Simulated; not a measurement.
# NbH2: trial inputs, part 2 of 2

Aim: change settings of a sound input for NbH2 at random, sound and unsound, see how each run ends, and step back from each failure until it runs.

DFT PBE, scalar-relativistic, plane waves, PAW for the reference; the trials change it, as their inputs show.

These settings were drawn at random to show what each does; none of the numbers is a converged property of the crystal.

The input of step 2, to which the differences refer:

```yaml
crystal:
  lattice:
    - [0.0, 2.2815, 2.2815]
    - [2.2815, 0.0, 2.2815]
    - [2.2815, 2.2815, 0.0]
  atoms:
    - { symbol: Nb, position: [0.0, 0.0, 0.0] }
    - { symbol: H, position: [0.25, 0.25, 0.25] }
    - { symbol: H, position: [0.75, 0.75, 0.75] }
basis:
  ecutwfc: 420
kpoints:
  mp_grid: { grid: [6, 6, 6] }
hamiltonian:
  xc: pbe
scf:
  occupations: { method: gaussian, width: 0.1 }
output:
  forces: true
  stress: true
  eigenvalues: true
```

**8. Trial 4**

File input.yaml:

```yaml
crystal:
  lattice:
    - [0.0, 2.1441072429, 2.1441072429]
    - [2.1441072429, 0.0, 2.1441072429]
    - [2.1441072429, 2.1441072429, 0.0]
  atoms:
    - { symbol: Nb, position: [0.0, 0.0, 0.0] }
    - { symbol: H, position: [0.25, 0.25, 0.25] }
    - { symbol: H, position: [0.75, 0.75, 0.75] }
basis: {}
kpoints:
  mp_grid: { grid: [6, 6, 6] }
hamiltonian:
  xc: pbe
  dispersion: d3bjatm
scf:
  occupations: { method: gaussian, width: 0.1 }
  convergence: { dr2_threshold: "1e-8 eV" }
output:
  forces: true
  stress: true
  eigenvalues: true
```

Started as:

```bash
$ dft run input.yaml --threads 1 --pin off --max-ram 1331MiB --backend cpu --events-out ev --progress --plain --runs-dir out
```

Standard output, shortened:

```text
Warning: output.stress: scf.convergence.dr2_threshold = 1e-8 eV is looser than the 3e-10 eV advised for a printed stress (1e-10 eV for each atom of the cell: 3). What an SCF threshold leaves in a stress goes as its square root, and in the free energy as the threshold itself, and one [...]
Warning: RAYON_NUM_THREADS=1 ignored (pool sized by the plan → 1); use --threads N
[...]
Pseudopotentials: kind: paw
Pseudopotential: Nb, paw, valence charge 13, recommended cutoff 420 eV (normal), Nb.paw
Pseudopotential: H, paw, valence charge 1, recommended cutoff 420 eV (normal), H.paw
Functional definition: PBE
[...]
Crystal: 3 atoms, lattice volume = 19.714 Å³
Basis set: ecut = 420 eV, 387 PW (Γ), exchange–correlation on 48×48×48 points (8 copies of the dense FFT grid, shifted against one another)
Bands: 12, of which v1, the nominal top of the filled ones, is band 8 counted from 1 (7 counted from 0)
Symmetry: 48 space group operations
Space group: Fm-3m (ITA 225), of the structure as read, at distance tolerance 2.7e-5 Å
k-points: 16 of 216
[...]
SCF iter   1: F=—  HF=-4585.281229 eV  |F-HF|=—  |Δ(HF+E_count)|=         —  Δρ=7.40e-3  dr2=5.41e-3  ethr=1.77e-3  ⟨swp⟩=5.0  Hψ=1070  notcnv=0
[...]
SCF iter   6: F=-4585.280549 eV  HF=-4585.280549 eV  |F-HF|=2.46e-11  |Δ(HF+E_count)|=  8.39e-10  Δρ=5.42e-7  dr2=4.92e-11  ethr=3.24e-11  ⟨swp⟩=3.4  Hψ=732  notcnv=0
[...]
SCF converged after 6 iterations
Free energy (F): -4585.280549 eV
[...]
E sigma→0 (E₀):  -4585.278575 eV
Entropy (-TS):   -0.003946 eV (-1.315 meV/atom)
Fermi energy:    18.402082 eV
[...]
--- Forces (eV/Å), atoms counted from 1 ---
  atom   1  Nb    -0.00000000     0.00000000     0.00000000
  atom   2  H      0.00000000    -0.00000000    -0.00000000
  atom   3  H      0.00000000     0.00000000    -0.00000000
[...]
--- Stress (GPa, compression-positive) ---
       40.185437      -0.000000       0.000000
       -0.000000      40.185437       0.000000
       -0.000000       0.000000      40.185437
  P = ⅓ Tr σ = 40.1854 GPa (401.854 kbar)
--- Band table (eV; the first three rows and the last of 16) ---
  k-point 0: bands = ["-36.5073", "-12.0757", "-12.0757", "-12.0757", "7.0520", "17.0320", "17.0320", "17.0320", "17.1687", "20.3407", "20.3407", "32.0170"]
[...]
```

Run time: 4.8 s. Hardware: 1 thread of an x86-64 CPU, shared host; peak memory 0.27 GiB.

The run converges in 6 SCF iterations on 16 irreducible k-points: pressure 40.19 GPa, no gap on the mesh. It warns that the typed SCF threshold is loose for the stress.

**9. Trial 5**

Changes to input.yaml since step 2:

```diff
@@ -12,3 +12,3 @@
 kpoints:
-  mp_grid: { grid: [6, 6, 6] }
+  mp_grid: { grid: [4, 4, 4] }
 hamiltonian:
@@ -16,3 +16,3 @@
 scf:
-  occupations: { method: gaussian, width: 0.1 }
+  occupations: { method: methfessel_paxton, width: 0.34 }
 output:
```

Started as:

```bash
$ dft run input.yaml --threads 1 --pin off --max-ram 1331MiB --backend cpu --events-out ev --progress --plain --runs-dir out
```

Standard output, shortened:

```text
Warning: RAYON_NUM_THREADS=1 ignored (pool sized by the plan → 1); use --threads N
[...]
Pseudopotentials: kind: paw
Pseudopotential: Nb, paw, valence charge 13, recommended cutoff 420 eV (normal), Nb.paw
Pseudopotential: H, paw, valence charge 1, recommended cutoff 420 eV (normal), H.paw
Functional definition: PBE
[...]
Crystal: 3 atoms, lattice volume = 23.752 Å³
Basis set: ecut = 420 eV, 459 PW (Γ), exchange–correlation on 48×48×48 points (8 copies of the dense FFT grid, shifted against one another)
Bands: 12, of which v1, the nominal top of the filled ones, is band 8 counted from 1 (7 counted from 0)
Symmetry: 48 space group operations
Space group: Fm-3m (ITA 225), of the structure as read, at distance tolerance 2.9e-5 Å
k-points: 8 of 64
[...]
SCF iter   1: F=—  HF=-4584.589205 eV  |F-HF|=—  |Δ(HF+E_count)|=         —  Δρ=2.83e-3  dr2=6.06e-4  ethr=1.77e-3  ⟨swp⟩=5.1  Hψ=475  notcnv=0
[...]
SCF converged after 6 iterations
Stability not checked: this state was not tested for a lower state beside it, because cold or Methfessel-Paxton smearing, or corrected tetrahedra, fill the levels in a way that the test cannot read (fill_not_monotonic; see scf.lower_state_search)
Free energy (F): -4584.590098 eV
[...]
E sigma→0 (E₀):  -4584.578242 eV
Entropy (-TS):   -0.047420 eV (-15.807 meV/atom)
Fermi energy:    15.262887 eV
[...]
--- Forces (eV/Å), atoms counted from 1 ---
  atom   1  Nb    -0.00000000     0.00000000     0.00000000
  atom   2  H      0.00000000    -0.00000000    -0.00000000
  atom   3  H      0.00000000     0.00000000     0.00000000
[...]
--- Stress (GPa, compression-positive) ---
        1.625756       0.000000       0.000000
        0.000000       1.625756      -0.000000
       -0.000000      -0.000000       1.625756
  P = ⅓ Tr σ = 1.6258 GPa (16.258 kbar)
--- Band table (eV; the first three rows and the last of 8) ---
  k-point 0: bands = ["-40.2701", "-16.0506", "-16.0506", "-16.0506", "4.4654", "13.8075", "13.8075", "13.8075", "13.9357", "16.3972", "16.3972", "27.3408"]
[...]
```

Wall time 1.5 s (1 thread of an x86-64 CPU, shared host); peak memory 0.27 GiB.

The run converges in 6 SCF iterations on 8 irreducible k-points: energy 72.9 meV per atom above the reference, pressure 1.63 GPa, no gap on the mesh.

**10. Trial 6**

Changes to input.yaml since step 2:

```diff
@@ -9,2 +9,3 @@
     - { symbol: H, position: [0.75, 0.75, 0.75] }
+total_charge: 0.5
 basis:
```

Started as:

```bash
$ dft run input.yaml --threads 1 --pin off --max-ram 1331MiB --backend cpu --events-out ev --progress --plain --runs-dir out
```

Standard output, shortened:

```text
[...]
SCF converged after 7 iterations
Free energy (F): -4592.159036 eV
[...]
E sigma→0 (E₀):  -4592.151773 eV
Entropy (-TS):   -0.014526 eV (-4.842 meV/atom)
Fermi energy:    14.582462 eV
[...]
--- Forces (eV/Å), atoms counted from 1 ---
  atom   1  Nb    -0.00000000     0.00000000    -0.00000000
  atom   2  H     -0.00000000     0.00000000    -0.00000000
  atom   3  H      0.00000000     0.00000000     0.00000000
[...]
--- Stress (GPa, compression-positive) ---
       16.533962       0.000000       0.000000
        0.000000      16.533962       0.000000
        0.000000       0.000000      16.533962
  P = ⅓ Tr σ = 16.5340 GPa (165.340 kbar)
--- Band table (eV; the first three rows and the last of 16) ---
  k-point 0: bands = ["-40.7165", "-16.4594", "-16.4594", "-16.4594", "4.7233", "13.7507", "13.7507", "13.7507", "14.1647", "16.2594", "16.2594", "27.7591"]
[...]
```

Run time: 2.3 s. Hardware: 1 thread of an x86-64 CPU, shared host; peak memory 0.28 GiB.

The run converges in 7 SCF iterations on 16 irreducible k-points: pressure 16.53 GPa (with the neutralising background of the charged cell), no gap on the mesh.

**11. Trial 7**

Changes to input.yaml since step 2:

```diff
@@ -12,3 +12,3 @@
 kpoints:
-  mp_grid: { grid: [6, 6, 6] }
+  mp_grid: { grid: [2, 2, 2] }
 hamiltonian:
@@ -21 +21,2 @@
   eigenvalues: true
+  polarization: {}
```

Started as:

```bash
$ dft run input.yaml --threads 1 --pin off --max-ram 1331MiB --backend cpu --events-out ev --progress --plain --runs-dir out
```

Standard output:

```text
Error: output.polarization with scf.occupations: <smearing|tetrahedron|explicit> — the Berry phase is that of a manifold of filled bands, the same in number at every k-point — a smearing, tetrahedron or explicit fill defines no such manifold; use scf.occupations.method: fixed on an insulating deck
```

Run time: 0.05 s. Hardware: 1 thread, shared host; peak memory 0.05 GiB.

The program refuses the input.

**12. Trial 7, with the k-points set back**

Changes to input.yaml since step 11:

```diff
@@ -12,3 +12,3 @@
 kpoints:
-  mp_grid: { grid: [2, 2, 2] }
+  mp_grid: { grid: [6, 6, 6] }
 hamiltonian:
```

Started as:

```bash
$ dft run input.yaml --threads 1 --pin off --max-ram 1331MiB --backend cpu --events-out ev --progress --plain --runs-dir out
```

Standard output:

```text
Error: output.polarization with scf.occupations: <smearing|tetrahedron|explicit> — the Berry phase is that of a manifold of filled bands, the same in number at every k-point — a smearing, tetrahedron or explicit fill defines no such manifold; use scf.occupations.method: fixed on an insulating deck
```

Run time: 0.08 s. Hardware: 1 thread, shared host; peak memory 0.05 GiB.

The program refuses the input.

With the outputs asked set back no drawn change is left, and the reference run shows that this converges.

**13. The trials side by side**

This closing draws on all 2 parts.

```
trial                                                                         keys drawn  first outcome                         set back  last run, energy against the reference (per atom)  its CPU time
    1                the band count, the wavefunction cutoff, the grid and accuracy keys        refused          the wavefunction cutoff                                           0.00 meV         1.3 s
    2                                 the SCF limits, the k-points, the solver, the task      converged                             none                                            173 meV         4.4 s
    3     the charge, the wavefunction cutoff, the k-points, the occupations, the solver        refused          the wavefunction cutoff                                                n/a         2.4 s
    4  the structure, the dispersion correction, the wavefunction cutoff, the SCF limits      converged                             none                                                n/a         3.2 s
    5                                                      the k-points, the occupations      converged                             none                                           72.9 meV           1 s
    6                                                                         the charge      converged                             none                                                n/a         1.6 s
    7                                                    the k-points, the outputs asked        refused  the k-points, the outputs asked                                                n/a   under 0.1 s
```

Of the 7 drawn inputs in this table 4 converged at once. The first thing set back was most often the wavefunction cutoff. Energies (at zero smearing) are compared only where functional, U, dispersion, potentials, charge, fields and number of atoms are the reference's. The inputs are trials, many of them unsound on purpose. Their numbers show the effect of the settings and aren't properties of the material.
